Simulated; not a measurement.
# GaP (triplet): trial inputs and their diagnosis

2 inputs are run for GaP (triplet) as typed; the log has to tell whether the result can be used and what must change.

The runs use an electronic-structure code, Gaussian basis; the settings change from run to run.

24 further runs of the same task are left out: 8 for a known fault of the program, 7 that didn't finish, 9 set aside as unsound or not needed.

## 1. The system

The geometry is a PBE0/def2-TZVPD stationary point (not a proven minimum) of the parent state, kept for this charge and spin. No spin-orbit coupling is included. 

2 atoms, charge 0, spin multiplicity 3.

Atoms are counted from 1 here; the program's logs count them from 0.

Bond lengths: P1–Ga2 2.354 Å.

Coordinates:

```xyz
2
charge 0, multiplicity 3
P     0.0000    0.0000    0.0000
Ga    0.0000    0.0000    2.3541
```

## 2. Try 1

Contents of in.yaml:

```yaml
crystal:
  periodic: [false, false, false]
  atoms:
    - {symbol: P, position_ang: [0.000000, 0.000000, 0.000000]}
    - {symbol: Ga, position_ang: [0.000000, 0.000000, 4.448543]}
basis:
  gaussian: {orbitals: cc-pVDZ}
magnetization: {spin_polarized: false, initial_magnetization: 2}
correlation: {method: fic_mrcisd_q_relaxed, electrons: outside_noble_gas, active_space: {window: {electrons: 4, orbitals: 3}}}
accuracy: high
scf: {lower_state_search: off}
```

Started as:

```console
> dft run in.yaml --threads 1 --pin off --events-out ev --progress --plain --max-ram 2393MiB
```

Standard output, shortened:

```text
Functional definition: HF
  name "HF"
  cite "Fock, Z. Phys. 61, 126 (1930) doi:10.1007/BF01340294"
  parent pbe
[...]
805 factors; integrals over basis functions are off by at most 4.4e-9 eV
[...]
mean field -61601.97284332 eV, -2263.8307466750 hartree, gradient 2.5e-8 eV, S^2 2.000000; 0 other end points of the search recorded, 0 dependent functions left out
reference -61601.97284332 eV, -2263.8307466750 hartree; 24, 22 occupied and 21, 23 virtual orbitals, 805 factors
state -61601.97284332 eV, -2263.8307466750 hartree
contracted CI cycle   1: correlation 0.00000000 eV, 0.0000000000 hartree, residual 1.20e1 eV
contracted CI cycle   2: correlation -3.88787515 eV, -0.1428767763 hartree, residual 2.05e0 eV
contracted CI cycle   3: correlation -4.11829746 eV, -0.1513446403 hartree, residual 1.13e0 eV
contracted CI cycle   4: correlation -4.18138764 eV, -0.1536631617 hartree, residual 5.92e-1 eV
contracted CI cycle   5: correlation -4.19425695 eV, -0.1541361001 hartree, residual 2.05e-1 eV
contracted CI cycle   6: correlation -4.19550556 eV, -0.1541819855 hartree, residual 5.75e-2 eV
contracted CI cycle   7: correlation -4.19560970 eV, -0.1541858127 hartree, residual 2.21e-2 eV
contracted CI cycle   8: correlation -4.19562899 eV, -0.1541865215 hartree, residual 9.50e-3 eV
contracted CI cycle   9: correlation -4.19563338 eV, -0.1541866827 hartree, residual 4.51e-3 eV
contracted CI cycle  10: correlation -4.19563414 eV, -0.1541867108 hartree, residual 1.91e-3 eV
contracted CI cycle  11: correlation -4.19563426 eV, -0.1541867153 hartree, residual 6.57e-4 eV
contracted CI cycle  12: correlation -4.19563428 eV, -0.1541867159 hartree, residual 2.36e-4 eV
contracted CI cycle  13: correlation -4.19563428 eV, -0.1541867160 hartree, residual 7.60e-5 eV
contracted CI cycle  14: correlation -4.19563428 eV, -0.1541867160 hartree, residual 2.68e-5 eV
contracted CI cycle  15: correlation -4.19563428 eV, -0.1541867160 hartree, residual 9.34e-6 eV
contracted CI cycle  16: correlation -4.19563428 eV, -0.1541867160 hartree, residual 3.00e-6 eV
contracted CI cycle  17: correlation -4.19563428 eV, -0.1541867160 hartree, residual 7.93e-7 eV
contracted CI cycle  18: correlation -4.19563428 eV, -0.1541867160 hartree, residual 2.22e-7 eV
contracted CI cycle  19: correlation -4.19563428 eV, -0.1541867160 hartree, residual 7.70e-8 eV
state -61601.97284332 eV, -2263.8307466750 hartree; corrected -61607.26769927 eV, -2264.0253290421 hartree
WARN: 1 active orbitals are nearly empty or full. The corrections depend on them more than the energy does, and are more stable in an active space without them
Total energy: -61607.26769927 eV, -2264.0253290421 hartree
Checks for a lower state left out: stability, starts, cluster_reference, orbital_swaps, neighbouring_geometries, increment
```

Run time: 1.7 s. Hardware: 1 thread of Arm Neoverse V2, shared host.

Diagnosis: The run converged, which proves nothing about the input. The coordinates are scaled by the bohr-ångström factor. The shortest distance is 4.45 Å, against 2.35 Å in the geometry of step 1. Its energy belongs to another geometry. To mend it, restore the coordinates in ångström.

## 3. Try 2

Contents of in.yaml:

```yaml
crystal:
  periodic: [false, false, false]
  atoms:
    - {symbol: P, position_ang: [0.000000, 0.000000, 0.000000]}
    - {symbol: Ga, position_ang: [0.000000, 0.000000, 2.354100]}
basis:
  gaussian: {orbitals: STO-3G}
magnetization: {spin_polarized: false, initial_magnetization: 2}
correlation: {method: fic_mrcisd_q, electrons: outside_noble_gas}
accuracy: high
```

The command is unchanged.

Standard output:

```text
Error: this correlation method needs an active space: name one as the reference
```

It took 0.03 s on 1 thread of Arm Neoverse V2, shared host.

What is wrong: The run was refused. This method needs an active space and has none. Fix: add an active_space block.

## 4. Summary

```
try                           level      ended                                                   cause    time
  1  MRCISD+Q(relaxed)(4,3)/cc-pVDZ  converged  the coordinates are scaled by the bohr-ångström factor   1.7 s
  2           'fic_mrcisd_q'/STO-3G    refused          this method needs an active space and has none  0.03 s
```

1 converged, 1 refused. The input that converges on a wrong geometry or spin is the dangerous one: no error points at it, so geometry and ⟨S²⟩ have to be checked.
